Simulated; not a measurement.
# GaP: a relaxation

Aim: for GaP, relax the bulk, then relax bulk Ag.

Program: an electronic-structure code. Level of theory: DFT LDA, scalar-relativistic, plane waves, PAW. These are calculated values, not measurements.

2 further runs of the same task are left out: 2 set aside as unsound or not needed.

**What was measured.**

From “Selective Growth of GaP Crystals on CMOS-Compatible Si Nanotip Wafers by Gas Source Molecular Beam Epitaxy”, 2024, pmc:10995952, for a bulk crystal of GaP: lattice constant a 5.4505 Å.

How close the calculation comes is told below.

## (1) The structure to begin with

The structure is cubic, space group F-43m (No. 216). Conventional cell: a = 5.452 Å, b = 5.452 Å, c = 5.452 Å, α = 90.00°, β = 90.00°, γ = 90.00°. Ga (site symmetry -43m) is surrounded by 4 P at 2.36 Å. Around P (site symmetry -43m) lie 4 Ga at 2.36 Å.

As a file:

```cif
data_structure
_symmetry_space_group_name_H-M 'P 1'
_symmetry_Int_Tables_number 1
_cell_length_a 3.8549
_cell_length_b 3.8549
_cell_length_c 3.8549
_cell_angle_alpha 60.000
_cell_angle_beta 60.000
_cell_angle_gamma 60.000
_cell_volume 40.51
loop_
_atom_site_label
_atom_site_type_symbol
_atom_site_fract_x
_atom_site_fract_y
_atom_site_fract_z
_atom_site_occupancy
Ga1 Ga 0.00000 0.00000 0.00000 1
P1 P 0.75000 0.75000 0.75000 1
```

The structure comes from the Materials Project (structure only).

## (2) A first look at the start

File input.yaml:

```yaml
crystal:
  lattice:
    - [0.0, 2.72581249, 2.72581249]
    - [2.72581249, 0.0, 2.72581249]
    - [2.72581249, 2.72581249, 0.0]
  atoms:
    - { symbol: Ga, position: [0.0, 0.0, 0.0] }
    - { symbol: P, position: [0.75, 0.75, 0.75] }
basis:
  ecutwfc: 420
kpoints:
  mp_grid: { grid: [6, 6, 6] }
hamiltonian:
  xc: lda
scf:
  occupations: { method: gaussian, width: 0.1 }
output:
  forces: true
  stress: true
  eigenvalues: true
```

On the command line:

```
dft run input.yaml --threads 4 --pin off --max-ram 8192MiB --backend cpu --events-out ev --progress --plain --runs-dir out
```

What it wrote (excerpt; [...] marks lines left out):

```text
[...]
SCF converged after 6 iterations
Free energy (F): -4433.738132 eV
[...]
E sigma→0 (E₀):  -4433.738132 eV
Fermi energy:    7.584036 eV
[...]
--- Forces (eV/Å), atoms counted from 1 ---
  atom   1  Ga    -0.00000000     0.00000000     0.00000000
  atom   2  P      0.00000000     0.00000000     0.00000000
[...]
--- Stress (GPa, compression-positive) ---
       -2.779285       0.000000      -0.000000
        0.000000      -2.779285       0.000000
       -0.000000       0.000000      -2.779285
  P = ⅓ Tr σ = -2.7793 GPa (-27.793 kbar)
--- Band table (eV; the first three rows and the last of 16) ---
  k-point 0: bands = ["-7.8496", "-7.8496", "-7.8496", "-7.7518", "-7.7518", "-5.6763", "6.8402", "6.8402", "6.8402", "8.4414", "10.6215", "10.6215", "10.6215"]
[...]
```

It took 2.2 s on 4 threads of AMD EPYC (Zen 3), shared host; peak memory 0.31 GiB.

From the probe: pressure -2.8 GPa, largest force 0.00 eV/Å, gap on this mesh 1.49 eV. The gap decides the next run's mesh: 8×8×8 points and a smearing of 0.02 eV.

## (3) The relaxation

Changes to input.yaml since step 2:

```diff
@@ -11,3 +11,3 @@
 kpoints:
-  mp_grid: { grid: [6, 6, 6] }
+  mp_grid: { grid: [8, 8, 8] }
 hamiltonian:
@@ -15,3 +15,3 @@
 scf:
-  occupations: { method: gaussian, width: 0.1 }
+  occupations: { method: gaussian, width: 0.02 }
 output:
@@ -20 +20,6 @@
   eigenvalues: true
+relax:
+  adjacent_minimum: "off"
+  f_tol: 0.005
+  max_steps: 80
+  cell: { stress_tol: 0.05 }
```

On the command line:

```
dft run input.yaml --threads 4 --pin off --max-ram 8192MiB --backend cpu --events-out ev --progress --plain --runs-dir out
```

What it wrote:

```text
Warning: RAYON_NUM_THREADS=4 ignored (pool sized by the plan → 4); use --threads N
Engine: dft, x86_64-unknown-linux-gnu
Pseudopotentials: kind: paw
Pseudopotential: Ga, paw, valence charge 13, recommended cutoff 420 eV (normal), Ga.paw
Pseudopotential: P, paw, valence charge 5, recommended cutoff 420 eV (normal), P.paw
Functional definition: SPW92
  exchange = slater_x
  correlation = pw_c
Crystal: 2 atoms, lattice volume = 40.506 Å³
Basis set: ecut = 420 eV, 749 PW (Γ)
Bands: 13, of which v1, the nominal top of the filled ones, is band 9 counted from 1 (8 counted from 0)
Symmetry: 24 space group operations
Space group: F-43m (ITA 216), of the structure as read, at distance tolerance 3.4e-5 Å
k-points: 29 of 512 (time reversal used)
Non-local potential: Ga, projectors of the file, l = 0: 2, l = 1: 2, l = 2: 3, l = 3: 1
Non-local potential: P, projectors of the file, l = 0: 2, l = 1: 2, l = 2: 2
PAW form: soft (Blöchl's): semilocal exchange-correlation on the pseudo side does not see the compensation charge
PAW frozen core: Ga, regenerated for the run's functional, and the local potential with it (the file was generated under x = pbe(κ = 0.804, μ = 0.2195149727645171), c = pbe(β = 0.06672455060314922))
PAW frozen core: P, regenerated for the run's functional, and the local potential with it (the file was generated under x = pbe(κ = 0.804, μ = 0.2195149727645171), c = pbe(β = 0.06672455060314922))
PAW one-centre angular grid: Ga, 590 points (default); XC on 64 Gauss nodes
PAW one-centre angular grid: P, 110 points (default); XC on 64 Gauss nodes
Initial density: superposition of atomic densities (neutral atoms: chi_scale 0, normalization atom), corrected by the library's trained network
Initial wavefunctions: pseudopotential atomic-orbital guess
Functional: x = slater, c = lda
SCF iter   1: F=—  HF=-4433.759865 eV  |F-HF|=—  |Δ(HF+E_count)|=         —  Δρ=6.34e-3  dr2=1.69e-2  ethr=1.77e-3  ⟨swp⟩=6.5  Hψ=2583  notcnv=0
preconditioner: auto → none  [insulator: Δε(μ)=1.435 eV  Ē_g=15.497 eV  σ=0.020 eV  W_gap=1.00  n_scr=14 (ndim 8)  ℏωp=24.8 eV  f_vac=0.013  D(μ)=0.00/eV (n_scr^D=0)  ε∞_Penn≈3.6]
SCF iter   2: F=—  HF=-4433.754117 eV  |F-HF|=—  |Δ(HF+E_count)|=   5.75e-3  Δρ=3.07e-3  dr2=1.70e-3  ethr=9.38e-5  ⟨swp⟩=3.0  Hψ=838  notcnv=0
SCF iter   3: F=—  HF=-4433.753673 eV  |F-HF|=—  |Δ(HF+E_count)|=   4.44e-4  Δρ=9.91e-4  dr2=3.00e-4  ethr=9.46e-6  ⟨swp⟩=2.0  Hψ=754  notcnv=0
SCF iter   4: F=—  HF=-4433.753568 eV  |F-HF|=—  |Δ(HF+E_count)|=   1.05e-4  Δρ=3.69e-4  dr2=2.51e-5  ethr=1.67e-6  ⟨swp⟩=2.0  Hψ=723  notcnv=0
SCF iter   5: F=—  HF=-4433.753566 eV  |F-HF|=—  |Δ(HF+E_count)|=   2.61e-6  Δρ=1.98e-5  dr2=1.02e-7  ethr=1.40e-7  ⟨swp⟩=2.9  Hψ=652  notcnv=0
SCF iter   6: F=-4433.753566 eV  HF=-4433.753566 eV  |F-HF|=6.63e-9  |Δ(HF+E_count)|=   1.38e-8  Δρ=4.05e-6  dr2=8.40e-9  ethr=5.56e-10  ⟨swp⟩=6.7  Hψ=1872  notcnv=0
SCF 1 converged in 6 iterations: F = -4433.753566 eV  dr2 = 8.40e-9
relax step   1: F+E_penalty+E_count = -4433.75356563 eV  Δ(F+E_penalty+E_count) = +0.000e0 eV  max|allowed force component| = 2.683e-16 eV/Å  Δτ_max = 0.0000 Å  P = -2.797 GPa  Ω = 40.506 Å³  (6 SCF iters, dr2 threshold 1.00e-7 eV, accepted)
Crystal: 2 atoms, lattice volume = 39.567 Å³
Initial density: handed on by an earlier stage of this run
Initial wavefunctions: those handed on with the density
iter 1 solved again at ethr=5.17e-6 eV; its pass at ethr=3.10e-3 eV (dr2=9.31e-4 eV) is discarded
SCF iter   1: F=—  HF=-4433.765079 eV  |F-HF|=—  |Δ(HF+E_count)|=         —  Δρ=1.34e-3  dr2=1.00e-3  ethr=5.17e-6  ⟨swp⟩=2.0  Hψ=2824  notcnv=0
preconditioner: auto → none  [insulator: Δε(μ)=1.471 eV  Ē_g=15.581 eV  σ=0.020 eV  W_gap=1.00  n_scr=14 (ndim 8)  ℏωp=25.0 eV  f_vac=0.002  D(μ)=0.00/eV (n_scr^D=0)  ε∞_Penn≈3.6]
SCF iter   2: F=—  HF=-4433.764741 eV  |F-HF|=—  |Δ(HF+E_count)|=   3.38e-4  Δρ=4.89e-4  dr2=9.39e-5  ethr=5.17e-6  ⟨swp⟩=2.0  Hψ=516  notcnv=0
SCF iter   3: F=—  HF=-4433.764716 eV  |F-HF|=—  |Δ(HF+E_count)|=   2.52e-5  Δρ=1.73e-4  dr2=1.12e-5  ethr=5.21e-7  ⟨swp⟩=2.8  Hψ=623  notcnv=0
SCF iter   4: F=—  HF=-4433.764713 eV  |F-HF|=—  |Δ(HF+E_count)|=   3.23e-6  Δρ=4.81e-5  dr2=4.72e-7  ethr=6.20e-8  ⟨swp⟩=2.0  Hψ=641  notcnv=0
SCF iter   5: F=-4433.764713 eV  HF=-4433.764713 eV  |F-HF|=7.76e-9  |Δ(HF+E_count)|=   2.98e-7  Δρ=1.47e-5  dr2=5.10e-8  ethr=1.11e-9  ⟨swp⟩=7.0  Hψ=2018  notcnv=0
SCF 2 converged in 5 iterations: F = -4433.764713 eV  dr2 = 5.10e-8
relax step   2: F+E_penalty+E_count = -4433.76471276 eV  Δ(F+E_penalty+E_count) = -1.115e-2 eV  max|allowed force component| = 4.742e-17 eV/Å  Δτ_max = 0.0000 Å  P = -0.875 GPa  Ω = 39.567 Å³  energy of the carried Pulay correction = +2.614e-4 eV  (5 SCF iters, dr2 threshold 2.00e-7 eV, accepted)
Crystal: 2 atoms, lattice volume = 39.153 Å³
iter 1 solved again at ethr=1.06e-6 eV; its pass at ethr=3.10e-3 eV (dr2=1.91e-4 eV) is discarded
SCF iter   1: F=—  HF=-4433.765978 eV  |F-HF|=—  |Δ(HF+E_count)|=         —  Δρ=6.17e-4  dr2=2.08e-4  ethr=1.06e-6  ⟨swp⟩=2.2  Hψ=2737  notcnv=0
preconditioner: auto → none  [insulator: Δε(μ)=1.438 eV  Ē_g=15.630 eV  σ=0.020 eV  W_gap=1.00  n_scr=14 (ndim 8)  ℏωp=25.2 eV  f_vac=0.002  D(μ)=0.00/eV (n_scr^D=0)  ε∞_Penn≈3.6]
SCF iter   2: F=—  HF=-4433.765908 eV  |F-HF|=—  |Δ(HF+E_count)|=   6.98e-5  Δρ=2.24e-4  dr2=1.96e-5  ethr=1.06e-6  ⟨swp⟩=2.0  Hψ=485  notcnv=0
SCF iter   3: F=—  HF=-4433.765903 eV  |F-HF|=—  |Δ(HF+E_count)|=   5.35e-6  Δρ=8.59e-5  dr2=2.62e-6  ethr=1.09e-7  ⟨swp⟩=2.9  Hψ=648  notcnv=0
SCF iter   4: F=-4433.765902 eV  HF=-4433.765902 eV  |F-HF|=2.18e-7  |Δ(HF+E_count)|=   8.16e-7  Δρ=2.43e-5  dr2=1.20e-7  ethr=1.11e-9  ⟨swp⟩=4.9  Hψ=2197  notcnv=0
SCF 3 converged in 4 iterations: F = -4433.765902 eV  dr2 = 1.20e-7
relax step   3: F+E_penalty+E_count = -4433.76590198 eV  Δ(F+E_penalty+E_count) = -1.189e-3 eV  max|allowed force component| = 4.973e-17 eV/Å  Δτ_max = 0.0000 Å  P = +0.054 GPa  Ω = 39.153 Å³  energy of the carried Pulay correction = +3.785e-4 eV  (4 SCF iters, dr2 threshold 2.00e-7 eV, accepted)
Crystal: 2 atoms, lattice volume = 39.176 Å³
iter 1 solved again at ethr=3.91e-9 eV; its pass at ethr=3.10e-3 eV (dr2=7.03e-7 eV) is discarded
SCF iter   1: F=—  HF=-4433.765900 eV  |F-HF|=—  |Δ(HF+E_count)|=         —  Δρ=4.35e-5  dr2=7.73e-7  ethr=3.91e-9  ⟨swp⟩=2.2  Hψ=2599  notcnv=0
preconditioner: auto → none  [insulator: Δε(μ)=1.430 eV  Ē_g=15.630 eV  σ=0.020 eV  W_gap=1.00  n_scr=14 (ndim 8)  ℏωp=25.2 eV  f_vac=0.002  D(μ)=0.00/eV (n_scr^D=0)  ε∞_Penn≈3.6]
SCF iter   2: F=—  HF=-4433.765899 eV  |F-HF|=—  |Δ(HF+E_count)|=   3.08e-7  Δρ=1.11e-5  dr2=7.09e-8  ethr=3.91e-9  ⟨swp⟩=2.0  Hψ=638  notcnv=0
SCF iter   3: F=—  HF=-4433.765899 eV  |F-HF|=—  |Δ(HF+E_count)|=   3.58e-8  Δρ=6.71e-6  dr2=1.03e-8  ethr=4.02e-11  ⟨swp⟩=6.0  Hψ=1849  notcnv=0
SCF iter   4: F=-4433.765899 eV  HF=-4433.765899 eV  |F-HF|=5.33e-10  |Δ(HF+E_count)|=   3.77e-9  Δρ=1.51e-6  dr2=8.46e-10  ethr=4.02e-11  ⟨swp⟩=4.0  Hψ=1258  notcnv=0
SCF 4 converged in 4 iterations: F = -4433.765899 eV  dr2 = 8.46e-10
relax step   4: F+E_penalty+E_count = -4433.76589944 eV  Δ(F+E_penalty+E_count) = +2.535e-6 eV  max|allowed force component| = 7.864e-17 eV/Å  Δτ_max = 0.0000 Å  P = +0.000 GPa  Ω = 39.176 Å³  energy of the carried Pulay correction = +3.720e-4 eV  (4 SCF iters, dr2 threshold 7.24e-9 eV, accepted)
Initial wavefunctions: pseudopotential atomic-orbital guess (no wavefunctions were taken with the density)
iter 1 solved again at ethr=1.39e-6 eV; its pass at ethr=3.10e-3 eV (dr2=2.51e-4 eV) is discarded
SCF iter   1: F=—  HF=-4433.765541 eV  |F-HF|=—  |Δ(HF+E_count)|=         —  Δρ=3.95e-5  dr2=1.17e-7  ethr=1.39e-6  ⟨swp⟩=2.9  Hψ=3482  notcnv=0
eigensolver tolerance schedule: the retry pair's looser diagonalisation over-reported the residual by 2140.64 of it (diagonalisation noise at 25.78 of the residual, at the tolerance the schedule requests for it); recorded, not acted on — ethr = c·dr2/N_el stays at c = 1.0e-1
preconditioner: auto → none  [insulator: Δε(μ)=1.431 eV  Ē_g=15.629 eV  σ=0.020 eV  W_gap=1.00  n_scr=14 (ndim 8)  ℏωp=25.2 eV  f_vac=0.003  D(μ)=0.00/eV (n_scr^D=0)  ε∞_Penn≈3.6]
SCF iter   2: F=—  HF=-4433.765545 eV  |F-HF|=—  |Δ(HF+E_count)|=   3.39e-6  Δρ=2.55e-5  dr2=7.77e-8  ethr=6.51e-10  ⟨swp⟩=2.7  Hψ=688  notcnv=0
SCF iter   3: F=—  HF=-4433.765545 eV  |F-HF|=—  |Δ(HF+E_count)|=   3.23e-8  Δρ=5.88e-6  dr2=9.23e-9  ethr=4.31e-10  ⟨swp⟩=2.0  Hψ=622  notcnv=0
SCF iter   4: F=—  HF=-4433.765545 eV  |F-HF|=—  |Δ(HF+E_count)|=   1.02e-8  Δρ=1.07e-6  dr2=1.78e-10  ethr=5.13e-11  ⟨swp⟩=2.0  Hψ=638  notcnv=0
SCF iter   5: F=-4433.765545 eV  HF=-4433.765545 eV  |F-HF|=7.28e-12  |Δ(HF+E_count)|=  1.27e-11  Δρ=3.12e-7  dr2=8.74e-12  ethr=1.00e-12  ⟨swp⟩=5.1  Hψ=2155  notcnv=0
SCF 5 converged in 5 iterations: F = -4433.765545 eV  dr2 = 8.74e-12
relax step   5: F+E_penalty+E_count = -4433.76554480 eV  Δ(F+E_penalty+E_count) = +3.546e-4 eV  max|allowed force component| = 6.939e-17 eV/Å  Δτ_max = 0.0000 Å  P = -0.005 GPa  Ω = 39.176 Å³  stress off target by 5.12e-3 GPa  SCF on the basis re-selected at this cell (its energy is not comparable with the rows above)  (5 SCF iters)
basis re-selected at this cell: Δ(F+E_penalty+E_count) = +3.546e-4 eV, ΔP = -0.006 GPa vs the last step (what re-selecting the basis moved, of the pressure what is left beyond the Pulay correction that the steps carried, after the strain that the cell walked since its last selection, with what the two solves' SCF thresholds leave and, on support functions, any second-order correction that the steps lacked; it is no measure of the basis error at this ecutwfc). This SCF's stress stands 5.12e-3 GPa from its target on what of the cell is left free (relax.cell.stress_tol is 5.00e-2 GPa) and its largest allowed force component is 6.94e-17 eV/Å (relax.f_tol is 5.00e-3 eV/Å): within both
SCF converged after 5 iterations
Free energy (F): -4433.765545 eV
Harris-Foulkes:  -4433.765545 eV  (|F-HF|=7.28e-12)
Internal energy: -4433.765545 eV  (E = F + TS)
E sigma→0 (E₀):  -4433.765545 eV
Fermi energy:    7.976912 eV
--- Per-component energies (eV) ---
  E_band       = -58.363203
  E_kinetic    = 187.693194
  E_local      = -2183.885721  (includes V_loc(G=0)·N_el)
  E_nonlocal   = 462.042786
  E_hartree    = 1009.029877
  E_xc         = -130.660397
  E_vxc        = -120.347800  (∫ρ·V_xc dr)
  E_paw        = -2452.774863  (= ΣΔE_a)
  E_vpaw       = -421.925240  (= ΣTr[D̂ρ^β])
  E_aug_tail   = -0.000127  (compensation charges beyond the density's cutoff)
  E_ewald      = -1327.056124
  E_core_change = 1.845831  (= ΣΔE_core)
  E_smearing   = -0.000000  (= −TS)
  E_closure    = 0.000000  (closes the sum)
  Σ components = -4433.765545   (vs F -4433.765545, Δ=0.00e0)
--- Forces (eV/Å), atoms counted from 1 ---
  atom   1  Ga    -0.00000000     0.00000000     0.00000000
  atom   2  P      0.00000000    -0.00000000    -0.00000000
  max |Σ_I F_I| component: 2.78e-17 eV/Å
--- Stress (GPa, compression-positive) ---
       -0.005123       0.000000       0.000000
        0.000000      -0.005123       0.000000
        0.000000       0.000000      -0.005123
  P = ⅓ Tr σ = -0.0051 GPa (-0.051 kbar)
--- Band table (eV; the first three rows and the last of 29) ---
  k-point 0: bands = ["-7.4821", "-7.4821", "-7.4821", "-7.3736", "-7.3736", "-5.5087", "7.2616", "7.2616", "7.2616", "9.1425", "11.0385", "11.0385", "11.0385"]
  k-point 1: bands = ["-7.4970", "-7.4769", "-7.4769", "-7.3737", "-7.3737", "-5.2976", "5.5792", "7.0151", "7.0151", "9.7184", "11.4058", "11.4058", "11.6761"]
  k-point 2: bands = ["-7.5295", "-7.4659", "-7.4659", "-7.3723", "-7.3723", "-4.6975", "3.2511", "6.5579", "6.5579", "9.3631", "11.9248", "11.9248", "13.6085"]
  k-point 28: bands = ["-7.5862", "-7.4403", "-7.4167", "-7.3909", "-7.3641", "-2.2470", "0.4738", "3.4834", "3.6264", "11.8600", "12.1654", "13.2566", "13.3182"]
--- Relaxed structure (4 steps of the walk, 4 accepted, 1 SCFs on fresh bases) ---
  F+E_penalty+E_count = -4433.76554480 eV   max|allowed force component| = 6.939e-17 eV/Å   (the final SCF, on the basis selected at the relaxed cell)
  cell:  # Å, volume = 39.1763 Å³
    - [3.1006024362958436e-33, 2.6956551177227723, 2.6956551177227723]
    - [2.6956551177227723, 5.749604309162099e-33, 2.6956551177227723]
    - [2.6956551177227723, 2.6956551177227723, 6.314872146712178e-33]
  atoms:
    - { symbol: Ga, position: [4.945868309052561e-34, -4.945868309052561e-34, -5.88793846315781e-34] }
    - { symbol: P, position: [0.7500000000000002, 0.7500000000000002, 0.7500000000000002] }
```

It took 11 s on 4 threads of AMD EPYC (Zen 3), shared host; peak memory 0.35 GiB.

Relaxation path:

| step | E - E(step 1) (eV/cell) | largest force component (eV/Å) | pressure (GPa) | volume (Å³) |
| --- | --- | --- | --- | --- |
| 1 | 0.0000 | 0.0000 | -2.80 | 40.51 |
| 2 | -0.0111 | 0.0000 | -0.88 | 39.57 |
| 3 | -0.0123 | 0.0000 | 0.05 | 39.15 |
| 4 | -0.0123 | 0.0000 | 0.00 | 39.18 |
| 5 | -0.0120 | 0.0000 | -0.01 | 39.18 |

Step 1 is the start. Step 5 repeats the geometry before it on a plane-wave basis chosen anew for that cell, so its energy need not be comparable with the rows above.

Lengths and angles in the start's conventional setting:

|  | before | after | change |
| --- | --- | --- | --- |
| a (Å) | 5.452 | 5.391 | -1.1 % |
| b (Å) | 5.452 | 5.391 | -1.1 % |
| c (Å) | 5.452 | 5.391 | -1.1 % |
| volume (Å³/atom) | 20.25 | 19.59 | -3.3 % |
| shortest distance (Å) | 2.361 | 2.335 | -1.1 % |
| space group (0.01 Å) | F-43m | F-43m | same |

Forces and stress were held to the start's 24 operations: a distortion of lower symmetry was not tested.

## (4) A run with other settings

File input.yaml:

```yaml
crystal:
  lattice:
    - [0.0, 2.6956551177, 2.6956551177]
    - [2.6956551177, 0.0, 2.6956551177]
    - [2.6956551177, 2.6956551177, 0.0]
  atoms:
    - { symbol: Ga, position: [0.0, 0.0, 0.0] }
    - { symbol: P, position: [0.75, 0.75, 0.75] }
basis:
  ecutwfc: 420
kpoints:
  mp_grid: { grid: [8, 8, 8] }
hamiltonian:
  xc: lda
scf:
  occupations: { method: gaussian, width: 0.02 }
  max_iter: 80
output:
  forces: true
  eigenvalues: true
  stress: true
accuracy: 2.5
```

On the command line:

```
dft run input.yaml --threads 4 --pin off --max-ram 8192MiB --backend cpu --events-out ev --progress --plain --runs-dir out
```

What it wrote:

```text
Error: YAML parse error: error: line 22 column 1: unknown variant `2.5`, expected one of low, medium, high
  --> <input>:22:1
   |
20 |   eigenvalues: true
21 |   stress: true
22 | accuracy: 2.5
   | ^ unknown variant `2.5`, expected one of low, medium, high
```

Run time: 0.07 s. Hardware: 4 threads of AMD EPYC (Zen 3), shared host; peak memory 0.028 GiB.

## (5) What went wrong

Nothing was computed: the input was turned down at the start. The line that matters: «line 22 column 1: unknown variant `2.5`, expected one of low, medium, high»

The suspect setting: accuracy is 2.5. The parser can't turn the typed value into what the key holds.

Remedy: delete accuracy (the default then holds).

## (6) The second crystal, Ag

The structure is cubic, space group Fm-3m (No. 225). Conventional cell: a = 4.104 Å, b = 4.104 Å, c = 4.104 Å, α = 90.00°, β = 90.00°, γ = 90.00°. Around Ag (site symmetry m-3m) lie 12 Ag at 2.90 Å.

## (7) A first look at the start (Ag)

File input.yaml:

```yaml
crystal:
  lattice:
    - [0.0, 2.05217818, 2.05217818]
    - [2.05217818, 0.0, 2.05217818]
    - [2.05217818, 2.05217818, 0.0]
  atoms:
    - { symbol: Ag, position: [0.0, 0.0, 0.0] }
basis:
  ecutwfc: 420
kpoints:
  mp_grid: { grid: [8, 8, 8] }
hamiltonian:
  xc: lda
scf:
  occupations: { method: gaussian, width: 0.1 }
output:
  forces: true
  stress: true
  eigenvalues: true
```

On the command line:

```
dft run input.yaml --threads 4 --pin off --max-ram 8192MiB --backend cpu --events-out ev --progress --plain --runs-dir out
```

What it wrote (excerpt; [...] marks lines left out):

```text
Warning: RAYON_NUM_THREADS=4 ignored (pool sized by the plan → 4); use --threads N
[...]
[... 1 set-up line as earlier in the session ...]
Pseudopotential: Ag, paw, valence charge 19, recommended cutoff 420 eV (normal), Ag.paw
[... 1 set-up line as earlier in the session ...]
[...]
Crystal: 1 atoms, lattice volume = 17.285 Å³
Basis set: ecut = 420 eV, 331 PW (Γ)
Bands: 14, of which v1, the nominal top of the filled ones, is band 10 counted from 1 (9 counted from 0)
Symmetry: 48 space group operations
[...]
--- Forces (eV/Å), atoms counted from 1 ---
  atom   1  Ag    -0.00000000    -0.00000000     0.00000000
[...]
--- Stress (GPa, compression-positive) ---
       -8.013932       0.000000       0.000000
        0.000000      -8.013932       0.000000
       -0.000000      -0.000000      -8.013932
  P = ⅓ Tr σ = -8.0139 GPa (-80.139 kbar)
--- Band table (eV; the first three rows and the last of 29) ---
  k-point 0: bands = ["-75.0624", "-38.5222", "-38.5222", "-38.5222", "8.8752", "11.9447", "11.9447", "11.9447", "12.9779", "12.9779", "32.5121", "35.9338", "35.9338", "35.9338"]
[...]
```

Run time: 1.3 s. Hardware: 4 threads of AMD EPYC (Zen 3), shared host; peak memory 0.28 GiB.

Read-out: pressure -8.0 GPa, largest force 0.00 eV/Å, gap on this mesh none (metal). With stress or forces this large, a rough relaxation on a coarse mesh goes ahead of the careful one.

(Part 1 of 3 ends here.)
